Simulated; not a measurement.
# Mg (Im-3m): the volume at zero pressure, part 2 of 2

Where does the pressure of Mg (Im-3m) vanish?

DFT r²SCAN, scalar-relativistic, plane waves, PAW. Earlier steps stand in the parts before.

## Step 6: Volume adjusted, run 5

This is Mg in the bcc structure; at room conditions it is hcp.

input.yaml

```yaml
crystal:
  lattice:
    - [-1.7853595317, 1.7853595317, 1.7853595317]
    - [1.7853595317, -1.7853595317, 1.7853595317]
    - [1.7853595317, 1.7853595317, -1.7853595317]
  atoms:
    - { symbol: Mg, position: [0.0, 0.0, 0.0] }
basis:
  ecutwfc: 500
  ecutrho_ratio: 4
kpoints:
  mp_grid: { grid: [18, 18, 18] }
hamiltonian:
  xc: r2scan
scf:
  occupations: { method: gaussian, width: 0.05 }
output:
  forces: true
  stress: true
  eigenvalues: true
```

Run with:

```bash
$ dft run input.yaml --threads 1 --pin off --max-ram 2560MiB --backend cpu --events-out ev --progress --plain --runs-dir out
```

Log:

```text
Warning: RAYON_NUM_THREADS=1 ignored (pool sized by the plan → 1); use --threads N
Engine: dft, x86_64-unknown-linux-gnu
Pseudopotentials: kind: paw
Pseudopotential: Mg, paw, valence charge 10, recommended cutoff 500 eV (meta_gga), Mg.paw
Functional definition: r2SCAN
  parameter k0 = 0.174
  parameter k1 = 0.065
  parameter a1 = 4.9479
  exchange = r2scan_x(k0 = k0, k1 = k1, a1 = a1)
  correlation = r2scan_c
Crystal: 1 atoms, lattice volume = 22.763 Å³
Basis set: ecut = 500 eV, 603 PW (Γ), exchange–correlation on 96×96×96 points (64 copies of the dense FFT grid, shifted against one another)
Bands: 9, of which v1, the nominal top of the filled ones, is band 5 counted from 1 (4 counted from 0)
Symmetry: 48 space group operations
Space group: Im-3m (ITA 229), of the structure as read, at distance tolerance 2.8e-5 Å
k-points: 195 of 5832
Non-local potential: Mg, projectors of the file, l = 0: 3, l = 1: 2, l = 2: 1
PAW form: soft (Blöchl's): semilocal exchange-correlation on the pseudo side does not see the compensation charge
PAW frozen core: Mg, regenerated for the run's functional (the file was generated under x = pbe(κ = 0.804, μ = 0.2195149727645171), c = pbe(β = 0.06672455060314922))
PAW one-centre angular grid: Mg, 302 points (default); XC on 224 Gauss nodes
Initial density: superposition of atomic densities (neutral atoms: chi_scale 0, normalization atom), corrected by the library's trained network
Initial wavefunctions: pseudopotential atomic-orbital guess
Functional: x = r2scan, c = r2scan; τ floored in thin density (d = 2e-4 eV/Å³)
SCF iter   1: F=—  HF=-1926.374284 eV  |F-HF|=—  |Δ(HF+E_count)|=         —  Δρ=7.47e-3  dr2=3.98e-3  dr2_τ=2.99e-4  ethr=1.77e-3  ⟨swp⟩=6.0  Hψ=12956  notcnv=0
preconditioner: auto → none  [metal: Δε(μ)=0.011 eV  Ē_g=10.807 eV  σ=0.050 eV  W_gap=0.12  n_scr=0 (ndim 8)  ℏωp=11.0 eV  f_vac=0.000  D(μ)=0.61/eV (n_scr^D=0)]
SCF iter   2: F=—  HF=-1926.378311 eV  |F-HF|=—  |Δ(HF+E_count)|=   4.03e-3  Δρ=2.35e-3  dr2=5.84e-4  dr2_τ=2.25e-5  ethr=3.98e-5  ⟨swp⟩=2.0  Hψ=5056  notcnv=0  defer=14
SCF iter   3: F=—  HF=-1926.378583 eV  |F-HF|=—  |Δ(HF+E_count)|=   2.73e-4  Δρ=4.58e-4  dr2=3.89e-5  dr2_τ=8.77e-7  ethr=5.84e-6  ⟨swp⟩=2.0  Hψ=3364  notcnv=0  defer=14
SCF iter   4: F=—  HF=-1926.378601 eV  |F-HF|=—  |Δ(HF+E_count)|=   1.77e-5  Δρ=2.29e-5  dr2=7.92e-8  dr2_τ=7.71e-9  ethr=3.89e-7  ⟨swp⟩=1.8  Hψ=2507  notcnv=0  defer=14
iter 5 did not close the SCF: its close was put off for the readings that it lacked (scf_convergence_deferred on its scf_iter line)
SCF iter   5: F=-1926.378601 eV  HF=-1926.378601 eV  |F-HF|=1.81e-9  |Δ(HF+E_count)|=   8.87e-8  Δρ=3.48e-6  dr2=1.90e-9  dr2_τ=1.05e-10  ethr=7.92e-10  ⟨swp⟩=2.0  Hψ=2563  notcnv=0  defer=14
SCF iter   6: F=-1926.378601 eV  HF=-1926.378601 eV  |F-HF|=6.59e-12  |Δ(HF+E_count)|=   2.47e-9  Δρ=1.57e-7  dr2=2.86e-12  dr2_τ=3.07e-13  ethr=1.90e-11  ⟨swp⟩=2.0  Hψ=5427  notcnv=0
SCF 1 converged in 6 iterations: F = -1926.378601 eV  dr2 = 2.86e-12
SCF converged after 6 iterations
Free energy (F): -1926.378601 eV
Harris-Foulkes:  -1926.378601 eV  (|F-HF|=6.59e-12)
Internal energy: -1926.377793 eV  (E = F + TS)
E sigma→0 (E₀):  -1926.378197 eV
Entropy (-TS):   -0.000808 eV (-0.808 meV/atom)
Fermi energy:    5.766414 eV
--- Per-component energies (eV) ---
  E_band       = -371.204232
  E_kinetic    = 74.313831
  E_local      = -1617.986429  (includes V_loc(G=0)·N_el)
  E_nonlocal   = 95.900221
  E_hartree    = 577.910173
  E_xc         = -26.383893
  E_vxc        = -38.300050  (∫ρ·V_xc dr)
  E_paw        = -296.308308  (= ΣΔE_a)
  E_vpaw       = -43.449427  (= ΣTr[D̂ρ^β])
  E_aug_tail   = -0.000001  (compensation charges beyond the density's cutoff)
  E_vtau       = 2.497296  (kinetic-family band-sum trace: ∫τ·v_τ [+ j·A + Jᵃ·Aᵃ] dr)
  E_ewald      = -733.797179
  E_core_change = -0.026208  (= ΣΔE_core)
  E_smearing   = -0.000808  (= −TS)
  E_closure    = -0.000000  (closes the sum)
  Σ components = -1926.378601   (vs F -1926.378601, Δ=0.00e0)
--- Forces (eV/Å), atoms counted from 1 ---
  atom   1  Mg    -0.00000000    -0.00000000     0.00000000
  max |Σ_I F_I| component: 7.19e-33 eV/Å
--- Stress (GPa, compression-positive) ---
       -0.385993      -0.000000      -0.000000
        0.000000      -0.385993       0.000000
        0.000000       0.000000      -0.385993
  P = ⅓ Tr σ = -0.3860 GPa (-3.860 kbar)
--- Band table (eV; the first three rows and the last of 195) ---
  k-point 0: bands = ["-73.2814", "-38.3602", "-38.3602", "-38.3602", "-1.6856", "19.6607", "19.6607", "19.6607", "21.8312"]
  k-point 1: bands = ["-73.2813", "-38.3613", "-38.3606", "-38.3602", "-1.6074", "18.7388", "19.2399", "19.3171", "21.0228"]
  k-point 2: bands = ["-73.2810", "-38.3645", "-38.3617", "-38.3602", "-1.3734", "16.8061", "18.4030", "18.6455", "20.0398"]
  k-point 194: bands = ["-73.2752", "-38.3871", "-38.3871", "-38.3871", "9.8941", "9.8941", "9.9138", "9.9138", "9.9138"]
```

It took 4.8 s on 1 thread of Intel Xeon Platinum 8375C at 2.90GHz (Ice Lake), shared host; peak memory 0.39 GiB.

Read off: volume 22.763 Å³/atom, pressure -0.39 GPa, metallic.

## Step 7: A new volume, run 6

Edit input.yaml of step 6 so:

```diff
@@ -2,5 +2,5 @@
   lattice:
-    - [-1.7853595317, 1.7853595317, 1.7853595317]
-    - [1.7853595317, -1.7853595317, 1.7853595317]
-    - [1.7853595317, 1.7853595317, -1.7853595317]
+    - [-1.7793446683, 1.7793446683, 1.7793446683]
+    - [1.7793446683, -1.7793446683, 1.7793446683]
+    - [1.7793446683, 1.7793446683, -1.7793446683]
   atoms:
```

Run with:

```bash
$ dft run input.yaml --threads 1 --pin off --max-ram 2560MiB --backend cpu --events-out ev --progress --plain --runs-dir out
```

Log:

```text
Warning: RAYON_NUM_THREADS=1 ignored (pool sized by the plan → 1); use --threads N
Engine: dft, x86_64-unknown-linux-gnu
Pseudopotentials: kind: paw
Pseudopotential: Mg, paw, valence charge 10, recommended cutoff 500 eV (meta_gga), Mg.paw
Functional definition: r2SCAN
  parameter k0 = 0.174
  parameter k1 = 0.065
  parameter a1 = 4.9479
  exchange = r2scan_x(k0 = k0, k1 = k1, a1 = a1)
  correlation = r2scan_c
Crystal: 1 atoms, lattice volume = 22.534 Å³
Basis set: ecut = 500 eV, 603 PW (Γ), exchange–correlation on 96×96×96 points (64 copies of the dense FFT grid, shifted against one another)
Bands: 9, of which v1, the nominal top of the filled ones, is band 5 counted from 1 (4 counted from 0)
Symmetry: 48 space group operations
Space group: Im-3m (ITA 229), of the structure as read, at distance tolerance 2.8e-5 Å
k-points: 195 of 5832
Non-local potential: Mg, projectors of the file, l = 0: 3, l = 1: 2, l = 2: 1
PAW form: soft (Blöchl's): semilocal exchange-correlation on the pseudo side does not see the compensation charge
PAW frozen core: Mg, regenerated for the run's functional (the file was generated under x = pbe(κ = 0.804, μ = 0.2195149727645171), c = pbe(β = 0.06672455060314922))
PAW one-centre angular grid: Mg, 302 points (default); XC on 224 Gauss nodes
Initial density: superposition of atomic densities (neutral atoms: chi_scale 0, normalization atom), corrected by the library's trained network
Initial wavefunctions: pseudopotential atomic-orbital guess
Functional: x = r2scan, c = r2scan; τ floored in thin density (d = 2e-4 eV/Å³)
SCF iter   1: F=—  HF=-1926.374493 eV  |F-HF|=—  |Δ(HF+E_count)|=         —  Δρ=7.48e-3  dr2=3.94e-3  dr2_τ=3.12e-4  ethr=1.77e-3  ⟨swp⟩=6.0  Hψ=12953  notcnv=0
preconditioner: auto → none  [metal: Δε(μ)=0.011 eV  Ē_g=10.873 eV  σ=0.050 eV  W_gap=0.13  n_scr=0 (ndim 8)  ℏωp=11.1 eV  f_vac=0.000  D(μ)=0.62/eV (n_scr^D=0)]
SCF iter   2: F=—  HF=-1926.378594 eV  |F-HF|=—  |Δ(HF+E_count)|=   4.10e-3  Δρ=2.36e-3  dr2=5.81e-4  dr2_τ=2.24e-5  ethr=3.94e-5  ⟨swp⟩=2.0  Hψ=5057  notcnv=0  defer=13
SCF iter   3: F=—  HF=-1926.378863 eV  |F-HF|=—  |Δ(HF+E_count)|=   2.69e-4  Δρ=4.59e-4  dr2=3.83e-5  dr2_τ=8.86e-7  ethr=5.81e-6  ⟨swp⟩=2.0  Hψ=3362  notcnv=0  defer=13
SCF iter   4: F=—  HF=-1926.378880 eV  |F-HF|=—  |Δ(HF+E_count)|=   1.72e-5  Δρ=2.30e-5  dr2=8.17e-8  dr2_τ=7.52e-9  ethr=3.83e-7  ⟨swp⟩=1.8  Hψ=2493  notcnv=0  defer=13
iter 5 did not close the SCF: its close was put off for the readings that it lacked (scf_convergence_deferred on its scf_iter line)
SCF iter   5: F=-1926.378880 eV  HF=-1926.378880 eV  |F-HF|=1.77e-9  |Δ(HF+E_count)|=   9.49e-8  Δρ=3.47e-6  dr2=1.84e-9  dr2_τ=1.03e-10  ethr=8.17e-10  ⟨swp⟩=2.0  Hψ=2567  notcnv=0  defer=13
SCF iter   6: F=-1926.378880 eV  HF=-1926.378880 eV  |F-HF|=5.00e-12  |Δ(HF+E_count)|=   2.33e-9  Δρ=1.56e-7  dr2=2.64e-12  dr2_τ=2.92e-13  ethr=1.84e-11  ⟨swp⟩=2.0  Hψ=5397  notcnv=0
SCF 1 converged in 6 iterations: F = -1926.378880 eV  dr2 = 2.64e-12
SCF converged after 6 iterations
Free energy (F): -1926.378880 eV
Harris-Foulkes:  -1926.378880 eV  (|F-HF|=5.00e-12)
Internal energy: -1926.378060 eV  (E = F + TS)
E sigma→0 (E₀):  -1926.378470 eV
Entropy (-TS):   -0.000820 eV (-0.820 meV/atom)
Fermi energy:    5.851535 eV
--- Per-component energies (eV) ---
  E_band       = -370.272416
  E_kinetic    = 74.384762
  E_local      = -1613.995232  (includes V_loc(G=0)·N_el)
  E_nonlocal   = 95.899496
  E_hartree    = 576.345235
  E_xc         = -26.427955
  E_vxc        = -38.359411  (∫ρ·V_xc dr)
  E_paw        = -296.280463  (= ΣΔE_a)
  E_vpaw       = -43.390267  (= ΣTr[D̂ρ^β])
  E_aug_tail   = -0.000001  (compensation charges beyond the density's cutoff)
  E_vtau       = 2.497782  (kinetic-family band-sum trace: ∫τ·v_τ [+ j·A + Jᵃ·Aᵃ] dr)
  E_ewald      = -736.277693
  E_core_change = -0.026208  (= ΣΔE_core)
  E_smearing   = -0.000820  (= −TS)
  E_closure    = 0.000000  (closes the sum)
  Σ components = -1926.378880   (vs F -1926.378880, Δ=0.00e0)
--- Forces (eV/Å), atoms counted from 1 ---
  atom   1  Mg     0.00000000     0.00000000    -0.00000000
  max |Σ_I F_I| component: 1.34e-32 eV/Å
--- Stress (GPa, compression-positive) ---
       -0.001887       0.000000       0.000000
        0.000000      -0.001887       0.000000
       -0.000000       0.000000      -0.001887
  P = ⅓ Tr σ = -0.0019 GPa (-0.019 kbar)
--- Band table (eV; the first three rows and the last of 195) ---
  k-point 0: bands = ["-73.1814", "-38.2596", "-38.2596", "-38.2596", "-1.6467", "19.8145", "19.8145", "19.8145", "21.9959"]
  k-point 1: bands = ["-73.1813", "-38.2608", "-38.2600", "-38.2596", "-1.5680", "18.8925", "19.3904", "19.4769", "21.1959"]
  k-point 2: bands = ["-73.1809", "-38.2640", "-38.2612", "-38.2596", "-1.3324", "16.9508", "18.5474", "18.8106", "20.2085"]
  k-point 194: bands = ["-73.1749", "-38.2875", "-38.2875", "-38.2875", "9.9808", "9.9808", "10.0292", "10.0292", "10.0292"]
```

Wall time 5.9 s (1 thread of Intel Xeon Platinum 8375C at 2.90GHz (Ice Lake), shared host); peak memory 0.42 GiB.

Result: volume 22.534 Å³/atom, pressure 0.00 GPa, a metal on this mesh.

## Step 8: The runs together

```
run  functional  volume (Å³/atom)  pressure (GPa)  energy from the first of its functional (meV/atom)    k mesh
  1         PBE            22.285            0.92                                                 0.0     8×8×8
  2         PBE            22.422            0.69                                                -0.7     8×8×8
  3         PBE            22.855           -0.01                                                -1.7     8×8×8
  4      r2SCAN            22.855           -0.53                                                 0.0  18×18×18
  5      r2SCAN            22.763           -0.39                                                -0.3  18×18×18
  6      r2SCAN            22.534            0.00                                                -0.5  18×18×18
```

The functional changes along the chain: a cheaper one finds the volume first.

## Step 9: Summary of results

What follows sums up all 2 parts. Changes of volume or cell count from the first structure of part 1.

```
         quantity                                                                      value
           volume                                                             22.534 Å³/atom
         pressure                                                                   0.00 GPa
conventional cell  a = 3.559 Å, b = 3.559 Å, c = 3.559 Å, α = 90.00°, β = 90.00°, γ = 90.00°
  gap on the mesh                                                               none (metal)
```

**Reading.** The volume went from 22.29 to 22.53 Å³/atom (+1.1 %), where 0.00 GPa is left.
